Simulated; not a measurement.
# Sn²⁺ in [Kr] 4d10 5s2: an all-electron calculation

Wanted: eigenvalues, radial structure and energy terms of the tin ion Sn2+.

The numbers are computed with a radial shooting solver on a logarithmic mesh, Libxc functionals (scalar-relativistic Kohn-Sham, r2SCAN, spin-polarised, spherical densities, finite nucleus), except any that are marked as measured or tabulated.

## Step 1: What is computed

```
element            : tin (Z = 50)
charge             : +2
electrons          : 48
configuration      : [Kr] 4d10 5s2
nuclear rms radius : 4.6519 fm
```

The outer shells:

Sn²⁺
```
[Kr] core
4d [↑↓][↑↓][↑↓][↑↓][↑↓]
5s [↑↓]
```

## Step 2: Self-consistent calculation

Input:

```text
Z 50
configuration [Kr] 4d10 5s2
relativity scalar-relativistic
functional r2scan,r2scan
spin polarised
nucleus finite rms 4.6519 fm
c 137.035999084
```

On the command line:

```bash
$ python run_ks.py task.json out
```

This one command runs every case of the session in turn.

**Question.** What will this run give?

The runs gave:

| quantity | value |
| --- | --- |
| total energy | -6177.11887 hartree |
| exchange-correlation share of it | 2.67 % |
| −T/E | 1.0441 |
| highest occupied level | 5s, -26.260 eV |
| most extended occupied level | 5s down, <r> = 2.22 bohr |
| radius at density 0.001 e/bohr³ | 3.69 bohr |
| maxima of the radial density | 4 |
| ionisation energy, NIST | 30.506 (exp.) eV |

**Reading.** The radial density shows 4 maxima for 5 occupied principal shells; where shells overlap, one shows as a shoulder or not at all. Relativity lifts −T/E to 1.044. The top level binds by 26.260 eV, 86 % of the NIST ionisation energy of 30.506 eV; the potential of a semilocal functional falls off too fast, so its top eigenvalue is too shallow. 

**Sources of the measured values.**

From NIST: ionisation energy of Sn²⁺ 30.506 eV.

The run behind this took 0.28 s (wall time) on one thread (processor not recorded).
